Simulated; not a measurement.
# ZrCl (doublet): PBE, BLYP, r2SCAN, B97M-V, PBE0, B3LYP, wB97M-V over vertical spin and charge gaps, def2-QZVPP

Aim: run ZrCl (doublet) with these functionals over vertical spin and charge gaps, and hold them against the top wave-function level at the same points.

The runs use an electronic-structure code, Gaussian basis; def2-QZVPP, all electrons in the functionals.

To be run: PBE, BLYP, r2SCAN, B97M-V, PBE0, B3LYP, wB97M-V, at charge 0, doublet; charge 0, quartet; charge 1, singlet; charge 1, triplet.

2 further runs of the same task are left out: 2 set aside as unsound or not needed.

## 1. What is computed

The geometry is a PBE0/def2-TZVP stationary point (not a proven minimum). No spin-orbit coupling is included. Elements past krypton take def2 core potentials.

2 atoms, charge 0, spin multiplicity 2.

Atoms are counted from 1 here; the program's logs count them from 0.

Bond lengths: Zr1–Cl2 2.304 Å.

No dispersion term is added; B97M-V, wB97M-V hold VV10 nonlocal correlation. B3LYP takes the VWN-RPA correlation.

The geometry shown and the zero of energy belong to the point charge 0, doublet. The yardstick, UCCSD(T), and other wave-function levels (R restricted, U unrestricted, valence and pair active spaces) come from earlier runs.

## 2. PBE, charge 0, doublet

The input, in.yaml:

```yaml
crystal:
  periodic: [false, false, false]
  atoms:
    - {symbol: Zr, position_ang: [0.000000, 0.000000, 0.000000]}
    - {symbol: Cl, position_ang: [0.000000, 0.000000, 2.304496]}
basis:
  gaussian: {orbitals: "def2-QZVPP.json"}
magnetization: {spin_polarized: true, initial_magnetization: 1}
hamiltonian: {xc: {name: PBE}}
output: {orbitals: {seedname: orbitals}}
```

Run with:

```
$ dft run in.yaml --threads 2 --pin off --events-out ev --progress --plain --max-ram 23808MiB --backend cuda --devices 0, --max-vram 18GiB
```

Log:

```text
Functional definition: PBE
  name "PBE"
  cite "Perdew, Burke & Ernzerhof, Phys. Rev. Lett. 77, 3865 (1996) doi:10.1103/PhysRevLett.77.3865"
  parent pbe
  parameter kappa = 0.804
  parameter beta = 0.06672455060314922
  exchange = pbe_x(kappa = kappa, mu = beta*pi^2/3)
  correlation = pbe_c(beta = beta)
700 factors; their error is unknown
mean field evaluation 1: about -13795.9359 eV, gradient 1.7e1 eV
mean field evaluation 2: about -13793.1303 eV, gradient 2.8e1 eV
mean field evaluation 4: about -13797.5704 eV, gradient 4.3e0 eV
mean field evaluation 8: about -13797.6810 eV, gradient 1.1e-1 eV
mean field evaluation 16: about -13797.6781 eV, gradient 4.0e-4 eV
mean field evaluation 32: about -13797.8056 eV, gradient 2.6e-5 eV
mean field evaluation 64: about -13797.1436 eV, gradient 9.9e-3 eV
mean field evaluation 96: about -13797.1198 eV, gradient 6.2e0 eV
mean field evaluation 128: about -13797.6919 eV, gradient 4.8e-1 eV
mean field evaluation 160: about -13797.7548 eV, gradient 8.6e-1 eV
mean field -13797.80559702 eV, -507.0600032020 hartree, gradient 1.1e-5 eV, S^2 1.405209; 14 other end points of the search recorded, 0 dependent functions left out
reference -13797.80563247 eV, -507.0600045046 hartree; 15, 14 occupied and 136, 137 virtual orbitals, 700 factors
Total energy: -13797.80563247 eV, -507.0600045046 hartree
```

It took 19 s on 1 × H100 (card shared with other runs) with 2 threads of AMD EPYC 7R13, shared host; peak host memory 0.85 GiB.

From the report: ⟨S²⟩ of the determinant 1.405 (pure doublet: 0.75). The determinant is far from a pure spin state, so its energy mixes those of several spin states (harmless only where they are near-degenerate, as at dissociation).

## 3. PBE, charge 0, quartet

in.yaml: that of step 2 with these lines changed.

```diff
@@ -7,3 +7,3 @@
   gaussian: {orbitals: "def2-QZVPP.json"}
-magnetization: {spin_polarized: true, initial_magnetization: 1}
+magnetization: {spin_polarized: true, initial_magnetization: 3}
 hamiltonian: {xc: {name: PBE}}
```

The command is unchanged.

Log, shortened:

```text
Functional definition: PBE
  name "PBE"
  cite "Perdew, Burke & Ernzerhof, Phys. Rev. Lett. 77, 3865 (1996) doi:10.1103/PhysRevLett.77.3865"
  parent pbe
[...]
700 factors; their error is unknown
[...]
mean field -13797.88788545 eV, -507.0630272461 hartree, gradient 1.6e-5 eV, S^2 3.754478; 19 other end points of the search recorded, 0 dependent functions left out
reference -13797.88792786 eV, -507.0630288044 hartree; 16, 13 occupied and 135, 138 virtual orbitals, 700 factors
Total energy: -13797.88792786 eV, -507.0630288044 hartree
```

Run time: 16 s. Hardware: 1 × H100 (card shared with other runs) with 2 threads of AMD EPYC 7R13, shared host; peak host memory 0.83 GiB.

From the report: ⟨S²⟩ of the determinant 3.754 (pure quartet: 3.75).

From charge 0, doublet: -7.9 kJ/mol.

## 4. PBE, charge 1, singlet

in.yaml: that of step 3 with these lines changed.

```diff
@@ -7,3 +7,4 @@
   gaussian: {orbitals: "def2-QZVPP.json"}
-magnetization: {spin_polarized: true, initial_magnetization: 3}
+total_charge: 1
+magnetization: {spin_polarized: true, initial_magnetization: 0}
 hamiltonian: {xc: {name: PBE}}
```

The command is unchanged.

Log, shortened:

```text
Functional definition: PBE
  name "PBE"
  cite "Perdew, Burke & Ernzerhof, Phys. Rev. Lett. 77, 3865 (1996) doi:10.1103/PhysRevLett.77.3865"
  parent pbe
[...]
700 factors; their error is unknown
[...]
mean field -13791.10890652 eV, -506.8139043652 hartree, gradient 1.1e-5 eV, S^2 0.999830; 12 other end points of the search recorded, 0 dependent functions left out
reference -13791.10894736 eV, -506.8139058659 hartree; 14, 14 occupied and 137, 137 virtual orbitals, 700 factors
Total energy: -13791.10894736 eV, -506.8139058659 hartree
```

Wall time 8.5 s (1 × H100 (card shared with other runs) with 2 threads of AMD EPYC 7R13, shared host); peak host memory 0.85 GiB.

From the report: ⟨S²⟩ of the determinant 1.000 (pure singlet: 0.00). The determinant is far from a pure spin state, so its energy mixes those of several spin states (harmless only where they are near-degenerate, as at dissociation).

From charge 0, doublet: +646.1 kJ/mol.

## 5. PBE, charge 1, triplet

in.yaml: that of step 4 with these lines changed.

```diff
@@ -8,3 +8,3 @@
 total_charge: 1
-magnetization: {spin_polarized: true, initial_magnetization: 0}
+magnetization: {spin_polarized: true, initial_magnetization: 2}
 hamiltonian: {xc: {name: PBE}}
```

Same command.

Log, shortened:

```text
Functional definition: PBE
  name "PBE"
  cite "Perdew, Burke & Ernzerhof, Phys. Rev. Lett. 77, 3865 (1996) doi:10.1103/PhysRevLett.77.3865"
  parent pbe
[...]
700 factors; their error is unknown
[...]
mean field -13791.29067471 eV, -506.8205842229 hartree, gradient 1.3e-5 eV, S^2 2.006633; 14 other end points of the search recorded, 0 dependent functions left out
reference -13791.29071984 eV, -506.8205858815 hartree; 15, 13 occupied and 136, 138 virtual orbitals, 700 factors
Total energy: -13791.29071984 eV, -506.8205858815 hartree
```

Run time: 16 s. Hardware: 1 × H100 (card shared with other runs) with 2 threads of AMD EPYC 7R13, shared host; peak host memory 0.82 GiB.

From the report: ⟨S²⟩ of the determinant 2.007 (pure triplet: 2.00).

From charge 0, doublet: +628.6 kJ/mol.

## 6. BLYP, charge 0, doublet

The input, in.yaml:

```yaml
crystal:
  periodic: [false, false, false]
  atoms:
    - {symbol: Zr, position_ang: [0.000000, 0.000000, 0.000000]}
    - {symbol: Cl, position_ang: [0.000000, 0.000000, 2.304496]}
basis:
  gaussian: {orbitals: "def2-QZVPP.json"}
magnetization: {spin_polarized: true, initial_magnetization: 1}
hamiltonian: {xc: {name: BLYP}}
```

The command is unchanged.

Log, shortened:

```text
Functional definition: BLYP
  name "BLYP"
  cite "Becke, Phys. Rev. A 38, 3098 (1988) doi:10.1103/PhysRevA.38.3098"
  cite "Lee, Yang & Parr, Phys. Rev. B 37, 785 (1988) doi:10.1103/PhysRevB.37.785"
[...]
700 factors; their error is unknown
[...]
mean field -13801.94949551 eV, -507.2122886626 hartree, gradient 4.9e-6 eV, S^2 1.218214; 31 other end points of the search recorded, 0 dependent functions left out
reference -13801.94973550 eV, -507.2122974822 hartree; 15, 14 occupied and 136, 137 virtual orbitals, 700 factors
Total energy: -13801.94973550 eV, -507.2122974822 hartree
```

It took 23 s on 1 × H100 (card shared with other runs) with 2 threads of AMD EPYC 7R13, shared host; peak host memory 0.83 GiB.

From the report: ⟨S²⟩ of the determinant 1.218 (pure doublet: 0.75).

## 7. BLYP, charge 0, quartet

in.yaml: that of step 6 with these lines changed.

```diff
@@ -7,3 +7,3 @@
   gaussian: {orbitals: "def2-QZVPP.json"}
-magnetization: {spin_polarized: true, initial_magnetization: 1}
+magnetization: {spin_polarized: true, initial_magnetization: 3}
 hamiltonian: {xc: {name: BLYP}}
```

Launched as before.

Log, shortened:

```text
Functional definition: BLYP
  name "BLYP"
  cite "Becke, Phys. Rev. A 38, 3098 (1988) doi:10.1103/PhysRevA.38.3098"
  cite "Lee, Yang & Parr, Phys. Rev. B 37, 785 (1988) doi:10.1103/PhysRevB.37.785"
[...]
700 factors; their error is unknown
[...]
mean field -13801.85589713 eV, -507.2088489857 hartree, gradient 4.3e-6 eV, S^2 3.752271; 19 other end points of the search recorded, 0 dependent functions left out
reference -13801.85614790 eV, -507.2088582012 hartree; 16, 13 occupied and 135, 138 virtual orbitals, 700 factors
Total energy: -13801.85614790 eV, -507.2088582012 hartree
```

Wall time 9 s (1 × H100 (card shared with other runs) with 2 threads of AMD EPYC 7R13, shared host); peak host memory 0.83 GiB.

From the report: ⟨S²⟩ of the determinant 3.752 (pure quartet: 3.75).

From charge 0, doublet: +9.0 kJ/mol.

## 8. BLYP, charge 1, singlet

in.yaml: that of step 7 with these lines changed.

```diff
@@ -7,3 +7,4 @@
   gaussian: {orbitals: "def2-QZVPP.json"}
-magnetization: {spin_polarized: true, initial_magnetization: 3}
+total_charge: 1
+magnetization: {spin_polarized: true, initial_magnetization: 0}
 hamiltonian: {xc: {name: BLYP}}
```

Same command.

Log, shortened:

```text
Functional definition: BLYP
  name "BLYP"
  cite "Becke, Phys. Rev. A 38, 3098 (1988) doi:10.1103/PhysRevA.38.3098"
  cite "Lee, Yang & Parr, Phys. Rev. B 37, 785 (1988) doi:10.1103/PhysRevB.37.785"
[...]
700 factors; their error is unknown
[...]
mean field -13795.33438704 eV, -506.9691879104 hartree, gradient 1.7e-5 eV, S^2 0.997060; 12 other end points of the search recorded, 0 dependent functions left out
reference -13795.33465359 eV, -506.9691977056 hartree; 14, 14 occupied and 137, 137 virtual orbitals, 700 factors
Total energy: -13795.33465359 eV, -506.9691977056 hartree
```

It took 4.7 s on 1 × H100 (card shared with other runs) with 2 threads of AMD EPYC 7R13, shared host; peak host memory 0.81 GiB.

From the report: ⟨S²⟩ of the determinant 0.997 (pure singlet: 0.00). The determinant is far from a pure spin state, so its energy mixes those of several spin states (harmless only where they are near-degenerate, as at dissociation).

From charge 0, doublet: +638.3 kJ/mol.

## 9. BLYP, charge 1, triplet

in.yaml: that of step 8 with these lines changed.

```diff
@@ -8,3 +8,3 @@
 total_charge: 1
-magnetization: {spin_polarized: true, initial_magnetization: 0}
+magnetization: {spin_polarized: true, initial_magnetization: 2}
 hamiltonian: {xc: {name: BLYP}}
```

Launched as before.

Log, shortened:

```text
Functional definition: BLYP
  name "BLYP"
  cite "Becke, Phys. Rev. A 38, 3098 (1988) doi:10.1103/PhysRevA.38.3098"
  cite "Lee, Yang & Parr, Phys. Rev. B 37, 785 (1988) doi:10.1103/PhysRevB.37.785"
[...]
700 factors; their error is unknown
[...]
mean field -13795.46430371 eV, -506.9739622599 hartree, gradient 1.7e-5 eV, S^2 2.003494; 16 other end points of the search recorded, 0 dependent functions left out
reference -13795.46457318 eV, -506.9739721626 hartree; 15, 13 occupied and 136, 138 virtual orbitals, 700 factors
Total energy: -13795.46457318 eV, -506.9739721626 hartree
```

It took 18 s on 1 × H100 (card shared with other runs) with 2 threads of AMD EPYC 7R13, shared host; peak host memory 0.82 GiB.

From the report: ⟨S²⟩ of the determinant 2.003 (pure triplet: 2.00).

From charge 0, doublet: +625.7 kJ/mol.

## 10. r2SCAN, charge 0, doublet

The input, in.yaml:

```yaml
crystal:
  periodic: [false, false, false]
  atoms:
    - {symbol: Zr, position_ang: [0.000000, 0.000000, 0.000000]}
    - {symbol: Cl, position_ang: [0.000000, 0.000000, 2.304496]}
basis:
  gaussian: {orbitals: "def2-QZVPP.json"}
magnetization: {spin_polarized: true, initial_magnetization: 1}
hamiltonian: {xc: {name: r2SCAN}}
```

Same command.

Log, shortened:

```text
Functional definition: r2SCAN
  name "r2SCAN"
  cite "Furness, Kaplan, Ning, Perdew & Sun, J. Phys. Chem. Lett. 11, 8208 (2020) doi:10.1021/acs.jpclett.0c02405"
  cite "Furness, Kaplan, Ning, Perdew & Sun, J. Phys. Chem. Lett. 11, 9248 (2020) doi:10.1021/acs.jpclett.0c03077"
  parent r2scan
[...]
700 factors; their error is unknown
[...]
mean field -13802.45733502 eV, -507.2309514203 hartree, gradient 1.9e-5 eV, S^2 1.542814; 12 other end points of the search recorded, 0 dependent functions left out
reference -13802.45736079 eV, -507.2309523673 hartree; 15, 14 occupied and 136, 137 virtual orbitals, 700 factors
Total energy: -13802.45736079 eV, -507.2309523673 hartree
```

Wall time 11 s (1 × H100 (card shared with other runs) with 2 threads of AMD EPYC 7R13, shared host); peak host memory 0.88 GiB.

From the report: ⟨S²⟩ of the determinant 1.543 (pure doublet: 0.75). The determinant is far from a pure spin state, so its energy mixes those of several spin states (harmless only where they are near-degenerate, as at dissociation).

## 11. r2SCAN, charge 0, quartet

in.yaml: that of step 10 with these lines changed.

```diff
@@ -7,3 +7,3 @@
   gaussian: {orbitals: "def2-QZVPP.json"}
-magnetization: {spin_polarized: true, initial_magnetization: 1}
+magnetization: {spin_polarized: true, initial_magnetization: 3}
 hamiltonian: {xc: {name: r2SCAN}}
```

The command is unchanged.

Log, shortened:

```text
Functional definition: r2SCAN
  name "r2SCAN"
  cite "Furness, Kaplan, Ning, Perdew & Sun, J. Phys. Chem. Lett. 11, 8208 (2020) doi:10.1021/acs.jpclett.0c02405"
  cite "Furness, Kaplan, Ning, Perdew & Sun, J. Phys. Chem. Lett. 11, 9248 (2020) doi:10.1021/acs.jpclett.0c03077"
  parent r2scan
[...]
700 factors; their error is unknown
[...]
mean field -13802.63045173 eV, -507.2373133422 hartree, gradient 4.6e-6 eV, S^2 3.756385; 14 other end points of the search recorded, 0 dependent functions left out
reference -13802.63047326 eV, -507.2373141334 hartree; 16, 13 occupied and 135, 138 virtual orbitals, 700 factors
Total energy: -13802.63047326 eV, -507.2373141334 hartree
```

It took 14 s on 1 × H100 (card shared with other runs) with 2 threads of AMD EPYC 7R13, shared host; peak host memory 0.87 GiB.

From the report: ⟨S²⟩ of the determinant 3.756 (pure quartet: 3.75).

From charge 0, doublet: -16.7 kJ/mol.

## 12. r2SCAN, charge 1, singlet

in.yaml: that of step 11 with these lines changed.

```diff
@@ -7,3 +7,4 @@
   gaussian: {orbitals: "def2-QZVPP.json"}
-magnetization: {spin_polarized: true, initial_magnetization: 3}
+total_charge: 1
+magnetization: {spin_polarized: true, initial_magnetization: 0}
 hamiltonian: {xc: {name: r2SCAN}}
```

Same command.

Log, shortened:

```text
Functional definition: r2SCAN
  name "r2SCAN"
  cite "Furness, Kaplan, Ning, Perdew & Sun, J. Phys. Chem. Lett. 11, 8208 (2020) doi:10.1021/acs.jpclett.0c02405"
  cite "Furness, Kaplan, Ning, Perdew & Sun, J. Phys. Chem. Lett. 11, 9248 (2020) doi:10.1021/acs.jpclett.0c03077"
  parent r2scan
[...]
700 factors; their error is unknown
[...]
mean field -13795.75876796 eV, -506.9847836216 hartree, gradient 2.1e-5 eV, S^2 1.002561; 12 other end points of the search recorded, 0 dependent functions left out
reference -13795.75878544 eV, -506.9847842636 hartree; 14, 14 occupied and 137, 137 virtual orbitals, 700 factors
Total energy: -13795.75878544 eV, -506.9847842636 hartree
```

Run time: 17 s. Hardware: 1 × H100 (card shared with other runs) with 2 threads of AMD EPYC 7R13, shared host; peak host memory 0.87 GiB.

From the report: ⟨S²⟩ of the determinant 1.003 (pure singlet: 0.00). The determinant is far from a pure spin state, so its energy mixes those of several spin states (harmless only where they are near-degenerate, as at dissociation).

From charge 0, doublet: +646.3 kJ/mol.

## 13. r2SCAN, charge 1, triplet

in.yaml: that of step 12 with these lines changed.

```diff
@@ -8,3 +8,3 @@
 total_charge: 1
-magnetization: {spin_polarized: true, initial_magnetization: 0}
+magnetization: {spin_polarized: true, initial_magnetization: 2}
 hamiltonian: {xc: {name: r2SCAN}}
```

The command is unchanged.

Log, shortened:

```text
Functional definition: r2SCAN
  name "r2SCAN"
  cite "Furness, Kaplan, Ning, Perdew & Sun, J. Phys. Chem. Lett. 11, 8208 (2020) doi:10.1021/acs.jpclett.0c02405"
  cite "Furness, Kaplan, Ning, Perdew & Sun, J. Phys. Chem. Lett. 11, 9248 (2020) doi:10.1021/acs.jpclett.0c03077"
  parent r2scan
[...]
700 factors; their error is unknown
[...]
mean field -13795.97740065 eV, -506.9928182245 hartree, gradient 5.2e-6 eV, S^2 2.009267; 16 other end points of the search recorded, 0 dependent functions left out
reference -13795.97741806 eV, -506.9928188645 hartree; 15, 13 occupied and 136, 138 virtual orbitals, 700 factors
Total energy: -13795.97741806 eV, -506.9928188645 hartree
```

Run time: 19 s. Hardware: 1 × H100 (card shared with other runs) with 2 threads of AMD EPYC 7R13, shared host; peak host memory 0.88 GiB.

From the report: ⟨S²⟩ of the determinant 2.009 (pure triplet: 2.00).

From charge 0, doublet: +625.2 kJ/mol.

## 14. B97M-V, charge 0, doublet

The input, in.yaml:

```yaml
crystal:
  periodic: [false, false, false]
  atoms:
    - {symbol: Zr, position_ang: [0.000000, 0.000000, 0.000000]}
    - {symbol: Cl, position_ang: [0.000000, 0.000000, 2.304496]}
basis:
  gaussian: {orbitals: "def2-QZVPP.json"}
magnetization: {spin_polarized: true, initial_magnetization: 1}
hamiltonian: {xc: {name: B97M-V}}
```

Launched as before.

Log, shortened:

```text
Functional definition: B97M-V
  name "B97M-V"
  cite "Mardirossian & Head-Gordon, J. Chem. Phys. 142, 074111 (2015) doi:10.1063/1.4907719"
  cite "Becke, J. Chem. Phys. 107, 8554 (1997) doi:10.1063/1.475007"
  cite "Vydrov & Van Voorhis, J. Chem. Phys. 133, 244103 (2010) doi:10.1063/1.3521275"
  # Of w^i u^j: cxij and so on, Table III.
[...]
  gx(w, u) = cx00 + cx01*u + cx02*u^2 + (cx10 + cx11*u)*w
  gss(w, u) = css00 + css02*u^2 + css10*w + (css32*w^3 + css42*w^4)*u^2
  gos(w, u) = cos00 + cos01*u + cos03*u^3 + cos10*w + cos32*w^3*u^2
[...]
      + integral(e_c_pw_mod_opposite_spin*gos(b97_w_opposite, b97_u_opposite)) + vv10(b, c)
700 factors; their error is unknown
[...]
mean field -13799.59788922 eV, -507.1258687253 hartree, gradient 1.6e-6 eV, S^2 1.078444; 17 other end points of the search recorded, 0 dependent functions left out
reference -13799.59794068 eV, -507.1258706166 hartree; 15, 14 occupied and 136, 137 virtual orbitals, 700 factors
Total energy: -13799.59794068 eV, -507.1258706166 hartree
```

It took 20 s on 1 × H100 (card shared with other runs) with 2 threads of AMD EPYC 7R13, shared host; peak host memory 0.97 GiB.

From the report: ⟨S²⟩ of the determinant 1.078 (pure doublet: 0.75).

## 15. B97M-V, charge 0, quartet

in.yaml: that of step 14 with these lines changed.

```diff
@@ -7,3 +7,3 @@
   gaussian: {orbitals: "def2-QZVPP.json"}
-magnetization: {spin_polarized: true, initial_magnetization: 1}
+magnetization: {spin_polarized: true, initial_magnetization: 3}
 hamiltonian: {xc: {name: B97M-V}}
```

The command is unchanged.

Log, shortened:

```text
Functional definition: B97M-V
  name "B97M-V"
  cite "Mardirossian & Head-Gordon, J. Chem. Phys. 142, 074111 (2015) doi:10.1063/1.4907719"
  cite "Becke, J. Chem. Phys. 107, 8554 (1997) doi:10.1063/1.475007"
  cite "Vydrov & Van Voorhis, J. Chem. Phys. 133, 244103 (2010) doi:10.1063/1.3521275"
  # Of w^i u^j: cxij and so on, Table III.
[...]
  gx(w, u) = cx00 + cx01*u + cx02*u^2 + (cx10 + cx11*u)*w
  gss(w, u) = css00 + css02*u^2 + css10*w + (css32*w^3 + css42*w^4)*u^2
  gos(w, u) = cos00 + cos01*u + cos03*u^3 + cos10*w + cos32*w^3*u^2
[...]
      + integral(e_c_pw_mod_opposite_spin*gos(b97_w_opposite, b97_u_opposite)) + vv10(b, c)
700 factors; their error is unknown
[...]
mean field -13799.74930916 eV, -507.1314333057 hartree, gradient 8.4e-6 eV, S^2 3.757740; 18 other end points of the search recorded, 0 dependent functions left out
reference -13799.74937059 eV, -507.1314355633 hartree; 16, 13 occupied and 135, 138 virtual orbitals, 700 factors
Total energy: -13799.74937059 eV, -507.1314355633 hartree
```

It took 20 s on 1 × H100 (card shared with other runs) with 2 threads of AMD EPYC 7R13, shared host; peak host memory 0.97 GiB.

From the report: ⟨S²⟩ of the determinant 3.758 (pure quartet: 3.75).

From charge 0, doublet: -14.6 kJ/mol.

## 16. B97M-V, charge 1, singlet

in.yaml: that of step 15 with these lines changed.

```diff
@@ -7,3 +7,4 @@
   gaussian: {orbitals: "def2-QZVPP.json"}
-magnetization: {spin_polarized: true, initial_magnetization: 3}
+total_charge: 1
+magnetization: {spin_polarized: true, initial_magnetization: 0}
 hamiltonian: {xc: {name: B97M-V}}
```

The command is unchanged.

Log, shortened:

```text
Functional definition: B97M-V
  name "B97M-V"
  cite "Mardirossian & Head-Gordon, J. Chem. Phys. 142, 074111 (2015) doi:10.1063/1.4907719"
  cite "Becke, J. Chem. Phys. 107, 8554 (1997) doi:10.1063/1.475007"
  cite "Vydrov & Van Voorhis, J. Chem. Phys. 133, 244103 (2010) doi:10.1063/1.3521275"
  # Of w^i u^j: cxij and so on, Table III.
[...]
  gx(w, u) = cx00 + cx01*u + cx02*u^2 + (cx10 + cx11*u)*w
  gss(w, u) = css00 + css02*u^2 + css10*w + (css32*w^3 + css42*w^4)*u^2
  gos(w, u) = cos00 + cos01*u + cos03*u^3 + cos10*w + cos32*w^3*u^2
[...]
      + integral(e_c_pw_mod_opposite_spin*gos(b97_w_opposite, b97_u_opposite)) + vv10(b, c)
700 factors; their error is unknown
[...]
mean field -13792.85853999 eV, -506.8782022092 hartree, gradient 1.9e-5 eV, S^2 1.000442; 14 other end points of the search recorded, 0 dependent functions left out
reference -13792.85860120 eV, -506.8782044589 hartree; 14, 14 occupied and 137, 137 virtual orbitals, 700 factors
Total energy: -13792.85860120 eV, -506.8782044589 hartree
```

Wall time 16 s (1 × H100 (card shared with other runs) with 2 threads of AMD EPYC 7R13, shared host); peak host memory 0.97 GiB.

From the report: ⟨S²⟩ of the determinant 1.000 (pure singlet: 0.00). The determinant is far from a pure spin state, so its energy mixes those of several spin states (harmless only where they are near-degenerate, as at dissociation).

From charge 0, doublet: +650.2 kJ/mol.

(Continued in part 2 of 2.)
